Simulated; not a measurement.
# GeNH3 (triplet): PBE, r2SCAN, PBE0, B3LYP, CAM-B3LYP, wB97X-V over vertical spin and charge gaps and displaced geometries, cc-pVDZ, part 2 of 3

Gaussian basis; cc-pVDZ, all electrons in the functionals.

### Step 16. PBE0, charge 0, triplet

File in.yaml:

```yaml
crystal:
  periodic: [false, false, false]
  atoms:
    - {symbol: Ge, position_ang: [0.000000, 0.044402, 0.330415]}
    - {symbol: N, position_ang: [0.000000, -0.159538, -1.505832]}
    - {symbol: H, position_ang: [0.000001, -1.318371, 1.090661]}
    - {symbol: H, position_ang: [0.825986, 0.167726, -1.988690]}
    - {symbol: H, position_ang: [-0.825986, 0.167724, -1.988690]}
basis:
  gaussian: {orbitals: cc-pVDZ}
magnetization: {spin_polarized: true, initial_magnetization: 2}
hamiltonian: {xc: {name: PBE0}}
output: {forces: true, orbitals: {seedname: orbitals}}
```

The run is started by

```sh
> dft run in.yaml --threads 1 --pin off --events-out ev --progress --plain --max-ram 2393MiB
```

Standard output:

```text
Functional definition: PBE0
  name "PBE0"
  cite "Adamo & Barone, J. Chem. Phys. 110, 6158 (1999) doi:10.1063/1.478522"
  cite "Perdew, Burke & Ernzerhof, Phys. Rev. Lett. 77, 3865 (1996) doi:10.1103/PhysRevLett.77.3865"
  parent pbe
  parameter a = 0.25
  parameter kappa = 0.804
  parameter beta = 0.06672455060314922
  exchange = (1 - a)*pbe_x(kappa = kappa, mu = beta*pi^2/3) + a*exact_x
  correlation = pbe_c(beta = beta)
595 factors; integrals over basis functions are off by at most 1.2e-3 eV
mean field evaluation 1: about -58040.4134 eV, gradient 3.4e1 eV
mean field evaluation 2: about -58024.3920 eV, gradient 6.2e1 eV
mean field evaluation 4: about -58045.1973 eV, gradient 1.4e0 eV
mean field evaluation 8: about -58045.2806 eV, gradient 5.3e-2 eV
mean field evaluation 16: about -58045.2806 eV, gradient 1.0e-4 eV
mean field -58045.28060703 eV, -2133.1247178040 hartree, gradient 2.3e-5 eV, S^2 2.004598; 0 other end points of the search recorded, 0 dependent functions left out
the calculation of the forces begins
reference -58045.28063043 eV, -2133.1247186640 hartree; 22, 20 occupied and 34, 36 virtual orbitals, 595 factors
Total energy: -58045.28063043 eV, -2133.1247186640 hartree
Atom 0 at     0.000000     0.044402     0.330415 Å, force    -0.000000     0.126349     0.194502 eV/Å
Atom 1 at     0.000000    -0.159538    -1.505832 Å, force     0.000000    -0.363766     0.137696 eV/Å
Atom 2 at     0.000001    -1.318371     1.090661 Å, force     0.000000    -0.070669     0.020993 eV/Å
Atom 3 at     0.825986     0.167726    -1.988690 Å, force     0.261880     0.154044    -0.176595 eV/Å
Atom 4 at    -0.825986     0.167724    -1.988690 Å, force    -0.261880     0.154043    -0.176596 eV/Å
Dipole moment:    -0.000000     0.157588    -0.301792 e Å
```

Run time: 2.7 s. Hardware: 1 thread of Arm Neoverse V1, shared host.

From the report: ⟨S²⟩ of the determinant 2.005 (pure triplet: 2.00).

### Step 17. PBE0, charge 0, singlet

in.yaml, as its differences from that of step 16:

```diff
@@ -10,4 +10,4 @@
   gaussian: {orbitals: cc-pVDZ}
-magnetization: {spin_polarized: true, initial_magnetization: 2}
+magnetization: {spin_polarized: true, initial_magnetization: 0}
 hamiltonian: {xc: {name: PBE0}}
-output: {forces: true, orbitals: {seedname: orbitals}}
+output: {orbitals: {seedname: orbitals}}
```

Launched as before.

Standard output (excerpt; [...] marks lines left out):

```text
Functional definition: PBE0
  name "PBE0"
  cite "Adamo & Barone, J. Chem. Phys. 110, 6158 (1999) doi:10.1063/1.478522"
  cite "Perdew, Burke & Ernzerhof, Phys. Rev. Lett. 77, 3865 (1996) doi:10.1103/PhysRevLett.77.3865"
  parent pbe
[...]
595 factors; integrals over basis functions are off by at most 1.2e-3 eV
[...]
mean field -58045.69475584 eV, -2133.1399374920 hartree, gradient 2.6e-5 eV, S^2 0.282429; 5 other end points of the search recorded, 0 dependent functions left out
reference -58045.69477794 eV, -2133.1399383042 hartree; 21, 21 occupied and 35, 35 virtual orbitals, 595 factors
Total energy: -58045.69477794 eV, -2133.1399383042 hartree
```

Wall time 5.5 s (1 thread of Arm Neoverse V1, shared host).

From the report: ⟨S²⟩ of the determinant 0.282 (pure singlet: 0.00).

From charge 0, triplet: -0.414 eV.

The fields below are evaluated on a grid from the run's orbitals.

Frontier orbitals at PBE0/cc-pVDZ (alpha spin), with the share of their density that lies nearest to each atom:

```csv
orbital,energy (eV),lies on
HOMO,-5.39,Ge1 46 %; N2 28 %; H3 20 %
LUMO,-2.43,Ge1 72 %; H3 16 %
```

ELF in a plane through or near 4 of the atoms.

Values, 10 rows by 14 columns:
```
0.00 0.00 0.00 0.00 0.00 0.00 0.00 0.00 0.00 0.00 0.00 0.00 0.00 0.00
0.00 0.00 0.00 0.00 0.00 0.00 0.00 0.00 0.00 0.00 0.00 0.00 0.00 0.00
0.00 0.00 0.00 0.00 0.34 0.57 0.05 0.01 0.01 0.01 0.01 0.00 0.00 0.00
0.00 0.00 0.00 0.07 0.88 0.97 0.50 0.12 0.09 0.26 0.52 0.37 0.02 0.00
0.00 0.00 0.00 0.04 0.72 0.97 0.70 0.49 0.19 0.65 0.99 0.95 0.23 0.00
0.00 0.00 0.00 0.01 0.20 0.69 0.17 0.65 0.18 0.68 1.00 0.99 0.42 0.00
0.00 0.00 0.00 0.07 0.86 0.99 0.64 0.28 0.15 0.50 0.91 0.78 0.09 0.00
0.00 0.00 0.00 0.01 0.75 0.87 0.20 0.02 0.03 0.04 0.05 0.03 0.00 0.00
0.00 0.00 0.00 0.00 0.01 0.04 0.00 0.00 0.00 0.00 0.00 0.00 0.00 0.00
0.00 0.00 0.00 0.00 0.00 0.00 0.00 0.00 0.00 0.00 0.00 0.00 0.00 0.00
```
The map spans 9.5 Å across and 6.9 Å up, centred on the molecule. Atoms in the plane (x, y in Å): N2 (-0.7, 0.0), H3 (2.2, 0.0), H4 (-1.2, 0.8), H5 (-1.2, -0.8).

On the surface of density 0.002 e/bohr³ the electrostatic potential runs from -1.48 V near N2 to 2.18 V near Ge1.

The spin density lies nearest to Ge1 77 % (both signs); H3 13 % (both signs).

### Step 18. PBE0, charge 0, quintet

in.yaml, as its differences from that of step 17:

```diff
@@ -10,3 +10,3 @@
   gaussian: {orbitals: cc-pVDZ}
-magnetization: {spin_polarized: true, initial_magnetization: 0}
+magnetization: {spin_polarized: true, initial_magnetization: 4}
 hamiltonian: {xc: {name: PBE0}}
```

Same command.

Standard output (excerpt; [...] marks lines left out):

```text
Functional definition: PBE0
  name "PBE0"
  cite "Adamo & Barone, J. Chem. Phys. 110, 6158 (1999) doi:10.1063/1.478522"
  cite "Perdew, Burke & Ernzerhof, Phys. Rev. Lett. 77, 3865 (1996) doi:10.1103/PhysRevLett.77.3865"
  parent pbe
[...]
595 factors; integrals over basis functions are off by at most 1.2e-3 eV
[...]
mean field -58038.87683123 eV, -2132.8893833840 hartree, gradient 5.8e-5 eV, S^2 6.003449; 0 other end points of the search recorded, 0 dependent functions left out
reference -58038.87685773 eV, -2132.8893843579 hartree; 23, 19 occupied and 33, 37 virtual orbitals, 595 factors
Total energy: -58038.87685773 eV, -2132.8893843579 hartree
```

Wall time 2.7 s (1 thread of Arm Neoverse V1, shared host).

From the report: ⟨S²⟩ of the determinant 6.003 (pure quintet: 6.00).

From charge 0, triplet: +6.404 eV.

### Step 19. PBE0, charge 1, doublet

in.yaml, as its differences from that of step 18:

```diff
@@ -10,3 +10,4 @@
   gaussian: {orbitals: cc-pVDZ}
-magnetization: {spin_polarized: true, initial_magnetization: 4}
+total_charge: 1
+magnetization: {spin_polarized: true, initial_magnetization: 1}
 hamiltonian: {xc: {name: PBE0}}
```

Launched as before.

Standard output (excerpt; [...] marks lines left out):

```text
Functional definition: PBE0
  name "PBE0"
  cite "Adamo & Barone, J. Chem. Phys. 110, 6158 (1999) doi:10.1063/1.478522"
  cite "Perdew, Burke & Ernzerhof, Phys. Rev. Lett. 77, 3865 (1996) doi:10.1103/PhysRevLett.77.3865"
  parent pbe
[...]
595 factors; integrals over basis functions are off by at most 1.2e-3 eV
[...]
mean field -58038.08970145 eV, -2132.8604568981 hartree, gradient 5.6e-5 eV, S^2 0.759571; 0 other end points of the search recorded, 0 dependent functions left out
reference -58038.08972271 eV, -2132.8604576794 hartree; 21, 20 occupied and 35, 36 virtual orbitals, 595 factors
Total energy: -58038.08972271 eV, -2132.8604576794 hartree
```

It took 2.3 s on 1 thread of Arm Neoverse V1, shared host.

From the report: ⟨S²⟩ of the determinant 0.760 (pure doublet: 0.75).

From charge 0, triplet: +7.191 eV.

The fields below are evaluated on a grid from the run's orbitals.

Frontier orbitals at PBE0/cc-pVDZ (alpha spin), with the share of their density that lies nearest to each atom:

```csv
orbital,energy (eV),lies on
HOMO-1,-15.93,"N2 61 %; Ge1 20 %; H4, H5 about 7 % each"
HOMO,-13.30,Ge1 48 %; N2 24 %; H3 22 %
LUMO,-9.39,Ge1 76 %; H3 13 %
```

ELF in a plane through or near 4 of the atoms.

Values, 10 rows by 14 columns:
```
0.00 0.00 0.00 0.00 0.00 0.00 0.00 0.00 0.00 0.00 0.00 0.00 0.00 0.00
0.00 0.00 0.00 0.00 0.00 0.00 0.00 0.00 0.00 0.00 0.00 0.00 0.00 0.00
0.00 0.00 0.00 0.00 0.21 0.51 0.06 0.00 0.00 0.01 0.01 0.00 0.00 0.00
0.00 0.00 0.00 0.03 0.87 0.97 0.54 0.12 0.07 0.36 0.68 0.39 0.01 0.00
0.00 0.00 0.00 0.02 0.73 0.98 0.76 0.50 0.19 0.70 0.99 0.96 0.10 0.00
0.00 0.00 0.00 0.01 0.20 0.74 0.18 0.65 0.18 0.72 1.00 0.99 0.20 0.00
0.00 0.00 0.00 0.04 0.86 0.99 0.69 0.29 0.14 0.60 0.96 0.81 0.03 0.00
0.00 0.00 0.00 0.00 0.65 0.86 0.21 0.01 0.01 0.05 0.09 0.02 0.00 0.00
0.00 0.00 0.00 0.00 0.00 0.02 0.00 0.00 0.00 0.00 0.00 0.00 0.00 0.00
0.00 0.00 0.00 0.00 0.00 0.00 0.00 0.00 0.00 0.00 0.00 0.00 0.00 0.00
```
The map spans 9.5 Å across and 6.9 Å up, centred on the molecule. Atoms in the plane (x, y in Å): N2 (-0.7, 0.0), H3 (2.2, 0.0), H4 (-1.2, 0.8), H5 (-1.2, -0.8).

log10 of the density (e/Å³) in the same plane.

Ten even steps from '0' (-4.0) to '9' (1.1):
```
0000000000000000000000000000
0000000000000000000000000000
0000000000000000000000000000
0000000011211111111110000000
0000000233443322222222110000
0000001345554433333332210000
0000012456776555555544321000
0000012457877666666655432100
0000012457888766666665442100
0000012457899877777776542100
0000012457899877777776542100
0000012457888766666665442100
0000012457877665666655432100
0000012456766555555544321000
0000001345554433333332210000
0000000223443322222221110000
0000000011221111111110000000
0000000000000000000000000000
0000000000000000000000000000
0000000000000000000000000000
```
The map spans 9.5 Å across and 6.9 Å up, centred on the molecule. Atoms in the plane (x, y in Å): N2 (-0.7, 0.0), H3 (2.2, 0.0), H4 (-1.2, 0.8), H5 (-1.2, -0.8).

On the surface of density 0.002 e/bohr³ the electrostatic potential runs from 4.17 V near N2 to 9.04 V near Ge1.

The spin density lies nearest to Ge1 41 %; N2 33 %; H3 19 %.

### Step 20. PBE0, charge 1, quartet

in.yaml, as its differences from that of step 19:

```diff
@@ -11,3 +11,3 @@
 total_charge: 1
-magnetization: {spin_polarized: true, initial_magnetization: 1}
+magnetization: {spin_polarized: true, initial_magnetization: 3}
 hamiltonian: {xc: {name: PBE0}}
```

The command is unchanged.

Standard output (excerpt; [...] marks lines left out):

```text
Functional definition: PBE0
  name "PBE0"
  cite "Adamo & Barone, J. Chem. Phys. 110, 6158 (1999) doi:10.1063/1.478522"
  cite "Perdew, Burke & Ernzerhof, Phys. Rev. Lett. 77, 3865 (1996) doi:10.1103/PhysRevLett.77.3865"
  parent pbe
[...]
595 factors; integrals over basis functions are off by at most 1.2e-3 eV
[...]
mean field -58034.94621836 eV, -2132.7449360255 hartree, gradient 6.1e-5 eV, S^2 3.755153; 0 other end points of the search recorded, 0 dependent functions left out
reference -58034.94624183 eV, -2132.7449368879 hartree; 22, 19 occupied and 34, 37 virtual orbitals, 595 factors
Total energy: -58034.94624183 eV, -2132.7449368879 hartree
```

Run time: 2.5 s. Hardware: 1 thread of Arm Neoverse V1, shared host.

From the report: ⟨S²⟩ of the determinant 3.755 (pure quartet: 3.75).

From charge 0, triplet: +10.334 eV.

### Step 21. PBE0, displaced geometry v1

File in.yaml:

```yaml
crystal:
  periodic: [false, false, false]
  atoms:
    - {symbol: Ge, position_ang: [0.001328, 0.046698, 0.333879]}
    - {symbol: N, position_ang: [0.000495, -0.173385, -1.513521]}
    - {symbol: H, position_ang: [0.048459, -1.272908, 1.040359]}
    - {symbol: H, position_ang: [0.771668, 0.150374, -2.009190]}
    - {symbol: H, position_ang: [-0.922689, 0.166554, -2.060679]}
basis:
  gaussian: {orbitals: cc-pVDZ}
magnetization: {spin_polarized: true, initial_magnetization: 2}
hamiltonian: {xc: {name: PBE0}}
output: {forces: true, orbitals: {seedname: orbitals}}
```

Same command.

Standard output:

```text
Functional definition: PBE0
  name "PBE0"
  cite "Adamo & Barone, J. Chem. Phys. 110, 6158 (1999) doi:10.1063/1.478522"
  cite "Perdew, Burke & Ernzerhof, Phys. Rev. Lett. 77, 3865 (1996) doi:10.1103/PhysRevLett.77.3865"
  parent pbe
  parameter a = 0.25
  parameter kappa = 0.804
  parameter beta = 0.06672455060314922
  exchange = (1 - a)*pbe_x(kappa = kappa, mu = beta*pi^2/3) + a*exact_x
  correlation = pbe_c(beta = beta)
594 factors; integrals over basis functions are off by at most 1.1e-3 eV
mean field evaluation 1: about -58040.2299 eV, gradient 3.3e1 eV
mean field evaluation 2: about -58024.4445 eV, gradient 6.1e1 eV
mean field evaluation 4: about -58044.9081 eV, gradient 1.5e0 eV
mean field evaluation 8: about -58044.9889 eV, gradient 5.6e-2 eV
mean field evaluation 16: about -58044.9890 eV, gradient 2.5e-4 eV
mean field -58044.98895700 eV, -2133.1139998631 hartree, gradient 1.7e-5 eV, S^2 2.004670; 0 other end points of the search recorded, 0 dependent functions left out
the calculation of the forces begins
reference -58044.98898022 eV, -2133.1140007164 hartree; 22, 20 occupied and 34, 36 virtual orbitals, 594 factors
Total energy: -58044.98898022 eV, -2133.1140007164 hartree
Atom 0 at     0.001328     0.046698     0.333879 Å, force    -0.016785     1.037128    -0.612303 eV/Å
Atom 1 at     0.000495    -0.173385    -1.513521 Å, force    -4.739178     0.001039    -0.440229 eV/Å
Atom 2 at     0.048459    -1.272908     1.040359 Å, force     0.019417    -0.992639     0.548315 eV/Å
Atom 3 at     0.771668     0.150374    -2.009190 Å, force     1.963083     0.919550    -1.199443 eV/Å
Atom 4 at    -0.922689     0.166554    -2.060679 Å, force     2.773463    -0.965078     1.703661 eV/Å
Dipole moment:    -0.023420     0.142664    -0.293955 e Å
```

Wall time 2.8 s (1 thread of Arm Neoverse V1, shared host).

From the report: ⟨S²⟩ of the determinant 2.005 (pure triplet: 2.00).

From charge 0, triplet: +0.292 eV.

Orbitals, density, ELF and potential are computed afterwards from the orbital file.

Frontier orbitals at PBE0/cc-pVDZ (alpha spin), with the share of their density that lies nearest to each atom:

```csv
orbital,energy (eV),lies on
HOMO,-4.88,Ge1 75 %; H3 15 %
LUMO,0.54,"Ge1 29 %; H5 26 %; H3, H4 about 14 % each"
```

ELF in a plane through or near 4 of the atoms.

Values, 10 rows by 14 columns:
```
0.00 0.00 0.00 0.00 0.00 0.00 0.00 0.00 0.00 0.00 0.00 0.00 0.00 0.00
0.00 0.00 0.00 0.00 0.03 0.08 0.04 0.00 0.00 0.00 0.00 0.00 0.00 0.00
0.00 0.00 0.00 0.04 0.22 0.41 0.13 0.01 0.22 0.46 0.04 0.00 0.00 0.00
0.00 0.00 0.06 0.24 0.43 0.45 0.19 0.14 0.92 0.95 0.50 0.00 0.00 0.00
0.00 0.01 0.60 0.96 0.93 0.31 0.27 0.72 0.86 0.87 0.18 0.00 0.00 0.00
0.00 0.02 0.79 0.99 0.97 0.26 0.22 0.76 0.49 0.70 0.21 0.00 0.00 0.00
0.00 0.00 0.22 0.64 0.74 0.42 0.24 0.29 0.95 0.99 0.88 0.02 0.00 0.00
0.00 0.00 0.01 0.08 0.29 0.54 0.22 0.02 0.65 0.93 0.61 0.00 0.00 0.00
0.00 0.00 0.00 0.01 0.13 0.33 0.18 0.00 0.00 0.02 0.00 0.00 0.00 0.00
0.00 0.00 0.00 0.00 0.00 0.01 0.00 0.00 0.00 0.00 0.00 0.00 0.00 0.00
```
The map spans 9.4 Å across and 6.9 Å up, centred on the molecule. Atoms in the plane (x, y in Å): N2 (0.6, 0.1), H3 (-2.1, 0.0), H4 (1.2, 0.8), H5 (1.3, -0.8).

On the surface of density 0.002 e/bohr³ the electrostatic potential runs from -1.10 V near N2 to 1.70 V near H5.

The spin density lies nearest to Ge1 65 %; H3 16 %; N2 13 %.

### Step 22. PBE0, displaced geometry v2

File in.yaml:

```yaml
crystal:
  periodic: [false, false, false]
  atoms:
    - {symbol: Ge, position_ang: [0.028020, 0.045362, 0.329236]}
    - {symbol: N, position_ang: [-0.136854, -0.150204, -1.495417]}
    - {symbol: H, position_ang: [-0.060234, -1.341461, 1.092896]}
    - {symbol: H, position_ang: [0.848861, 0.089366, -1.968241]}
    - {symbol: H, position_ang: [-0.906170, 0.070233, -2.071124]}
basis:
  gaussian: {orbitals: cc-pVDZ}
magnetization: {spin_polarized: true, initial_magnetization: 2}
hamiltonian: {xc: {name: PBE0}}
output: {forces: true, orbitals: {seedname: orbitals}}
```

Launched as before.

Standard output:

```text
Functional definition: PBE0
  name "PBE0"
  cite "Adamo & Barone, J. Chem. Phys. 110, 6158 (1999) doi:10.1063/1.478522"
  cite "Perdew, Burke & Ernzerhof, Phys. Rev. Lett. 77, 3865 (1996) doi:10.1103/PhysRevLett.77.3865"
  parent pbe
  parameter a = 0.25
  parameter kappa = 0.804
  parameter beta = 0.06672455060314922
  exchange = (1 - a)*pbe_x(kappa = kappa, mu = beta*pi^2/3) + a*exact_x
  correlation = pbe_c(beta = beta)
595 factors; integrals over basis functions are off by at most 1.2e-3 eV
mean field evaluation 1: about -58040.2193 eV, gradient 3.4e1 eV
mean field evaluation 2: about -58023.6914 eV, gradient 6.2e1 eV
mean field evaluation 4: about -58044.9036 eV, gradient 1.4e0 eV
mean field evaluation 8: about -58044.9797 eV, gradient 5.1e-2 eV
mean field evaluation 16: about -58044.9797 eV, gradient 2.2e-4 eV
mean field -58044.97972849 eV, -2133.1136607215 hartree, gradient 4.4e-6 eV, S^2 2.005157; 0 other end points of the search recorded, 0 dependent functions left out
the calculation of the forces begins
reference -58044.97975177 eV, -2133.1136615770 hartree; 22, 20 occupied and 34, 36 virtual orbitals, 595 factors
Total energy: -58044.97975177 eV, -2133.1136615770 hartree
Atom 0 at     0.028020     0.045362     0.329236 Å, force    -0.421600    -0.081005     0.312887 eV/Å
Atom 1 at    -0.136854    -0.150204    -1.495417 Å, force     4.690170    -0.113470    -0.366071 eV/Å
Atom 2 at    -0.060234    -1.341461     1.092896 Å, force     0.069657     0.182720    -0.112246 eV/Å
Atom 3 at     0.848861     0.089366    -1.968241 Å, force    -3.172809    -0.668958     0.949511 eV/Å
Atom 4 at    -0.906170     0.070233    -2.071124 Å, force    -1.165418     0.680713    -0.784081 eV/Å
Dipole moment:     0.028732     0.105732    -0.335084 e Å
```

Wall time 2.7 s (1 thread of Arm Neoverse V1, shared host).

From the report: ⟨S²⟩ of the determinant 2.005 (pure triplet: 2.00).

From charge 0, triplet: +0.301 eV.

### Step 23. B3LYP, charge 0, triplet

File in.yaml:

```yaml
crystal:
  periodic: [false, false, false]
  atoms:
    - {symbol: Ge, position_ang: [0.000000, 0.044402, 0.330415]}
    - {symbol: N, position_ang: [0.000000, -0.159538, -1.505832]}
    - {symbol: H, position_ang: [0.000001, -1.318371, 1.090661]}
    - {symbol: H, position_ang: [0.825986, 0.167726, -1.988690]}
    - {symbol: H, position_ang: [-0.825986, 0.167724, -1.988690]}
basis:
  gaussian: {orbitals: cc-pVDZ}
magnetization: {spin_polarized: true, initial_magnetization: 2}
hamiltonian: {xc: {name: B3LYP}}
```

The command is unchanged.

Standard output (excerpt; [...] marks lines left out):

```text
Functional definition: B3LYP
  name "B3LYP"
  cite "Stephens, Devlin, Chabalowski & Frisch, J. Phys. Chem. 98, 11623 (1994) doi:10.1021/j100096a001"
  cite "Becke, Phys. Rev. A 38, 3098 (1988) doi:10.1103/PhysRevA.38.3098"
  cite "Lee, Yang & Parr, Phys. Rev. B 37, 785 (1988) doi:10.1103/PhysRevB.37.785"
  cite "Vosko, Wilk & Nusair, Can. J. Phys. 58, 1200 (1980) doi:10.1139/p80-159"
[...]
595 factors; integrals over basis functions are off by at most 1.2e-3 eV
[...]
mean field -58055.42796052 eV, -2133.4976261666 hartree, gradient 4.2e-5 eV, S^2 2.004262; 0 other end points of the search recorded, 0 dependent functions left out
reference -58055.42816398 eV, -2133.4976336437 hartree; 22, 20 occupied and 34, 36 virtual orbitals, 595 factors
Total energy: -58055.42816398 eV, -2133.4976336437 hartree
```

It took 2.4 s on 1 thread of Arm Neoverse V1, shared host.

From the report: ⟨S²⟩ of the determinant 2.004 (pure triplet: 2.00).

### Step 24. B3LYP, charge 0, singlet

in.yaml, as its differences from that of step 23:

```diff
@@ -10,3 +10,3 @@
   gaussian: {orbitals: cc-pVDZ}
-magnetization: {spin_polarized: true, initial_magnetization: 2}
+magnetization: {spin_polarized: true, initial_magnetization: 0}
 hamiltonian: {xc: {name: B3LYP}}
```

Launched as before.

Standard output (excerpt; [...] marks lines left out):

```text
Functional definition: B3LYP
  name "B3LYP"
  cite "Stephens, Devlin, Chabalowski & Frisch, J. Phys. Chem. 98, 11623 (1994) doi:10.1021/j100096a001"
  cite "Becke, Phys. Rev. A 38, 3098 (1988) doi:10.1103/PhysRevA.38.3098"
  cite "Lee, Yang & Parr, Phys. Rev. B 37, 785 (1988) doi:10.1103/PhysRevB.37.785"
  cite "Vosko, Wilk & Nusair, Can. J. Phys. 58, 1200 (1980) doi:10.1139/p80-159"
[...]
595 factors; integrals over basis functions are off by at most 1.2e-3 eV
[...]
mean field -58055.97323082 eV, -2133.5176644807 hartree, gradient 4.9e-6 eV, S^2 0.129883; 4 other end points of the search recorded, 0 dependent functions left out
reference -58055.97343159 eV, -2133.5176718589 hartree; 21, 21 occupied and 35, 35 virtual orbitals, 595 factors
Total energy: -58055.97343159 eV, -2133.5176718589 hartree
```

Wall time 6.5 s (1 thread of Arm Neoverse V1, shared host).

From the report: ⟨S²⟩ of the determinant 0.130 (pure singlet: 0.00).

From charge 0, triplet: -0.545 eV.

### Step 25. B3LYP, charge 0, quintet

in.yaml, as its differences from that of step 24:

```diff
@@ -10,3 +10,3 @@
   gaussian: {orbitals: cc-pVDZ}
-magnetization: {spin_polarized: true, initial_magnetization: 0}
+magnetization: {spin_polarized: true, initial_magnetization: 4}
 hamiltonian: {xc: {name: B3LYP}}
```

Launched as before.

Standard output (excerpt; [...] marks lines left out):

```text
Functional definition: B3LYP
  name "B3LYP"
  cite "Stephens, Devlin, Chabalowski & Frisch, J. Phys. Chem. 98, 11623 (1994) doi:10.1021/j100096a001"
  cite "Becke, Phys. Rev. A 38, 3098 (1988) doi:10.1103/PhysRevA.38.3098"
  cite "Lee, Yang & Parr, Phys. Rev. B 37, 785 (1988) doi:10.1103/PhysRevB.37.785"
  cite "Vosko, Wilk & Nusair, Can. J. Phys. 58, 1200 (1980) doi:10.1139/p80-159"
[...]
595 factors; integrals over basis functions are off by at most 1.2e-3 eV
[...]
mean field -58048.88230592 eV, -2133.2570777968 hartree, gradient 3.8e-5 eV, S^2 6.002999; 0 other end points of the search recorded, 0 dependent functions left out
reference -58048.88251995 eV, -2133.2570856624 hartree; 23, 19 occupied and 33, 37 virtual orbitals, 595 factors
Total energy: -58048.88251995 eV, -2133.2570856624 hartree
```

Wall time 2.9 s (1 thread of Arm Neoverse V1, shared host).

From the report: ⟨S²⟩ of the determinant 6.003 (pure quintet: 6.00).

From charge 0, triplet: +6.546 eV.

(Continued in part 3 of 3.)
